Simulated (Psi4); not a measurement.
# CH6Ge (methyl germane) at HSE06/def2-SVPD

What is the vertical singlet–triplet gap of CH6Ge (methyl germane) at HSE06/def2-SVPD? 

The calculation is run with Psi4 1.11.

4 further runs of the same task are left out: 4 that didn't finish.

**What was measured.**

From NIST CCCBDB, for the gas: dipole moment 0.64 D.

The runs below are set against these values where they give the same quantity.

### 1 Starting point

CH6Ge has 8 atoms, charge 0, and is taken as a singlet. As SMILES, `[CH3][GeH3]`. The shape is that of a PBE0-D4/def2-TZVP optimisation.

Bond lengths: C1–Ge2 1.953 Å, C1–H3 1.090 Å, C1–H4 1.090 Å, C1–H5 1.091 Å, Ge2–H6 1.539 Å, Ge2–H7 1.539 Å, Ge2–H8 1.539 Å. Some angles: C1–Ge2–H6 110.4°, C1–Ge2–H7 110.4°, C1–Ge2–H8 110.4°, Ge2–C1–H3 110.3°, Ge2–C1–H4 110.3°, Ge2–C1–H5 110.3°, H6–Ge2–H7 108.5°, H6–Ge2–H8 108.5°, H7–Ge2–H8 108.5°, H3–C1–H4 108.6°.

### 2 Energy and gradient at HSE06/def2-SVPD

File ch6ge.py:

```python
import psi4

psi4.set_memory(1600000000)
psi4.set_num_threads(1)
psi4.set_output_file('psi4.out', False)

geom = psi4.geometry("""
0 1
C
Ge 1 1.952803
H 1 1.090398 2 110.30012
H 1 1.09046 3 108.63383 2 -121.00575
H 1 1.090551 3 108.62587 4 -117.99856
H 2 1.539319 1 110.41329 3 -59.81003
H 2 1.539302 6 108.5094 1 121.14125
H 2 1.539231 7 108.50909 6 -117.71891
units angstrom
symmetry c1
no_reorient
no_com
""")

psi4.set_options({
    'basis': 'def2-SVPD',
    'puream': True,
    'e_convergence': 1e-09,
    'd_convergence': 1e-08,
    'scf_type': 'pk',
    'dft_radial_points': 99,
    'dft_spherical_points': 590,
})

e_tot, wfn = psi4.gradient('HSE06', return_wfn=True)
psi4.oeprop(wfn, 'MULLIKEN_CHARGES', 'QUADRUPOLE', 'DIPOLE')
print('gradient / Eh bohr^-1')
print(e_tot.np.round(6))
print(f'energy = {wfn.energy():.10f} Eh')
```

Launch:

```sh
python ch6ge.py
```

psi4.out:

```text
[...]
  Running in c1 symmetry.
[...]
  Nuclear repulsion =  119.994923562683525
[...]
  Multiplicity = 1
[...]
  Nalpha       = 22
  Nbeta        = 22
[...]
    Number of basis functions: 106
[...]
   @RKS iter   1: -2116.54850801667135   -1.91157e+00   2.34748e-02 ADIIS/DIIS
[...]
   @RKS iter  10: -2118.10026436743374   -3.95630e-11   5.94242e-09 DIIS
[...]
    Orbital Energies [Eh]
    ---------------------
    Doubly Occupied:
       1A   -399.044115     2A    -49.876700     3A    -44.363904
       4A    -44.363904     5A    -44.363700     6A    -10.215854
       7A     -6.259570     8A     -4.413776     9A     -4.413775
      10A     -4.413256    11A     -1.208622    12A     -1.208622
      13A     -1.208169    14A     -1.205848    15A     -1.205847
      16A     -0.699452    17A     -0.532254    18A     -0.409180
      19A     -0.409155    20A     -0.323044    21A     -0.323034
      22A     -0.314605
[...]
  @RKS Final Energy: -2118.10026436743374
   => Energetics <=
    Nuclear Repulsion Energy =            119.9949235626835247
    One-Electron Energy =               -3188.1677273408258770
    Two-Electron Energy =                1015.9383336868349943
    DFT Exchange-Correlation Energy =     -65.8657942761264508
    Empirical Dispersion Energy =           0.0000000000000000
    VV10 Nonlocal Energy =                  0.0000000000000000
    Total Energy =                      -2118.1002643674337378
[...]
  -Total Gradient:
     Atom            X                  Y                   Z
    ------   -----------------  -----------------  -----------------
       1        0.000059189612     0.000067071779    -0.005596587388
       2       -0.000025711601     0.000006233315    -0.000521126031
       3       -0.000001367295    -0.004989668060     0.002133546606
       4       -0.004285485606     0.002470419364     0.002121343292
       5        0.004231062272     0.002454468860     0.002100150428
       6       -0.000161505624    -0.000090675243    -0.000078653054
       7        0.000001806431     0.000190542113    -0.000076807878
       8        0.000182267012    -0.000108515214    -0.000085480270
[...]
 Multipole Moments:
 ------------------------------------------------------------------------------------
     Multipole            Electronic (a.u.)      Nuclear  (a.u.)        Total (a.u.)
 ------------------------------------------------------------------------------------
 L = 1.  Multiply by 2.5417464519 to convert [e a0] to [Debye]
 Dipole X            :         -0.0000128           -0.0000717           -0.0000846
 Dipole Y            :          0.0000915           -0.0000759            0.0000156
 Dipole Z            :          5.9432857           -6.2223594           -0.2790737
 Magnitude           :                                                    0.2790737
 L = 2.  Multiply by 1.3450342976 to convert [e a0^2] to [Debye ang]
 Quadrupole XX       :        -37.0277878           16.7509137          -20.2768741
 Quadrupole XY       :         -0.0004992            0.0003401           -0.0001592
[...]
```

On the terminal:

```text
gradient / Eh bohr^-1
[[ 5.900e-05  6.700e-05 -5.597e-03]
 [-2.600e-05  6.000e-06 -5.210e-04]
 [-1.000e-06 -4.990e-03  2.134e-03]
 [-4.285e-03  2.470e-03  2.121e-03]
 [ 4.231e-03  2.454e-03  2.100e-03]
 [-1.620e-04 -9.100e-05 -7.900e-05]
 [ 2.000e-06  1.910e-04 -7.700e-05]
 [ 1.820e-04 -1.090e-04 -8.500e-05]]
energy = -2118.1002643674 Eh
```

Run time: 32 s. Hardware: 1 thread of AMD EPYC 9R45 (Zen 5), shared host; peak memory 0.79 GiB.

### 3 The triplet

File ch6ge.xyz:

```xyz
8
CH6Ge
C     -0.310900     0.190300    -0.971400
Ge     0.296900    -0.181900     0.846700
H     -1.380100     0.404200    -0.976500
H      0.218800     1.052200    -1.378400
H     -0.124600    -0.669400    -1.616000
H      0.030700     1.028200     1.760100
H      1.807100    -0.479600     0.857700
H     -0.445700    -1.401200     1.422100
```

File run_ase.py:

```python
import numpy as np
from ase.calculators.psi4 import Psi4
from ase.io import read

atoms = read('ch6ge.xyz')
calc = Psi4(atoms=atoms, method='hse06', basis='def2-SVPD', memory='1600MB', num_threads=1, charge=0, multiplicity=3, label='ch6ge', reference='uks')
calc.psi4.set_options({'puream': True, 'e_convergence': 1e-09, 'd_convergence': 1e-08, 'scf_type': 'pk', 'dft_radial_points': 99, 'dft_spherical_points': 590, 'maxiter': 200})
atoms.calc = calc

forces = atoms.get_forces()
print(f'energy: {atoms.get_potential_energy():.6f} eV')
print('forces / eV A^-1')
print(np.round(forces, 5))
```

Launch:

```sh
python run_ase.py
```

ch6ge.dat (excerpt; [...] marks lines left out):

```text
[...]
  Running in c1 symmetry.
[...]
  Nuclear repulsion =  119.994906959666309
[...]
  Multiplicity = 3
[...]
  Nalpha       = 23
  Nbeta        = 21
[...]
    Number of basis functions: 106
[...]
   @UKS iter   1: -2116.10916354712435   -1.47221e+00   2.37514e-02 DIIS/ADIIS
[...]
   @UKS iter  20: -2117.81616424488311   -1.22782e-11   7.89194e-09 DIIS
[...]
   @S^2 Observed:                2.003301326E+00
[...]
  @UKS Final Energy: -2117.81616424488311
   => Energetics <=
    Nuclear Repulsion Energy =            119.9949069596663094
    One-Electron Energy =               -3185.3041986345269834
    Two-Electron Energy =                1013.2687066177165889
    DFT Exchange-Correlation Energy =     -65.7755791877386997
    Empirical Dispersion Energy =           0.0000000000000000
    VV10 Nonlocal Energy =                  0.0000000000000000
    Total Energy =                      -2117.8161642448831117
[...]
 Multipole Moments:
 ------------------------------------------------------------------------------------
     Multipole            Electronic (a.u.)      Nuclear  (a.u.)        Total (a.u.)
 ------------------------------------------------------------------------------------
 L = 1.  Multiply by 2.5417464519 to convert [e a0] to [Debye]
 Dipole X            :          1.8759039           -1.9366215           -0.0607175
 Dipole Y            :         -1.1485821            1.1858883            0.0373062
 Dipole Z            :          5.6119039           -5.7931803           -0.1812764
 Magnitude           :                                                    0.1947807
[...]
  -Total Gradient:
     Atom            X                  Y                   Z
    ------   -----------------  -----------------  -----------------
       1        0.035422746631    -0.021675593331     0.106104628481
       2       -0.035701726679     0.021859719001    -0.106717971261
       3        0.014134192841    -0.000105703959    -0.019689767331
       4       -0.016868485162    -0.012647668174    -0.011905375886
       5       -0.010226912636     0.020659033949    -0.007344795997
       6        0.006260627324    -0.008312590807     0.011425712786
       7       -0.001323123608    -0.001860444818     0.015267352522
       8        0.008299117376     0.002085057923     0.012849780218
[...]
```

On the terminal:

```text
energy: -57628.713174 eV
forces / eV A^-1
[[-1.82151e+00  1.11460e+00 -5.45612e+00]
 [ 1.83586e+00 -1.12407e+00  5.48766e+00]
 [-7.26810e-01  5.44000e-03  1.01249e+00]
 [ 8.67410e-01  6.50370e-01  6.12200e-01]
 [ 5.25890e-01 -1.06233e+00  3.77680e-01]
 [-3.21930e-01  4.27450e-01 -5.87530e-01]
 [ 6.80400e-02  9.56700e-02 -7.85080e-01]
 [-4.26760e-01 -1.07220e-01 -6.60760e-01]]
```

Wall time 68 s (1 thread of AMD EPYC 9R45 (Zen 5), shared host); peak memory 0.83 GiB.

### 4 Summary of results

Level: HSE06/def2-SVPD.

```
                                        quantity           value
                           singlet: total energy  -2118.10026 Eh
                          singlet: dipole moment          0.71 D
                            singlet: HOMO energy        -8.56 eV
                            singlet: LUMO energy         0.03 eV
                          singlet: HOMO–LUMO gap         8.59 eV
               singlet: largest force on an atom      0.288 eV/Å
                           triplet: total energy  -2117.81616 Eh
                          triplet: dipole moment          0.50 D
     triplet: HOMO energy (highest over α and β)        -1.59 eV
                                   triplet: ⟨S²⟩           2.003
               triplet: largest force on an atom      5.895 eV/Å
vertical energy of the triplet above the singlet        7.731 eV
```

What this shows: At this shape the triplet lies 7.73 eV (178 kcal/mol) above the singlet. The largest force (singlet) is 0.29 eV/Å: the shape isn't a stationary point for this species at this level. At HSE06/def2-SVPD: The measured dipole moment is 0.64 D (NIST CCCBDB); the computed value is 0.07 D (11 %) too high.
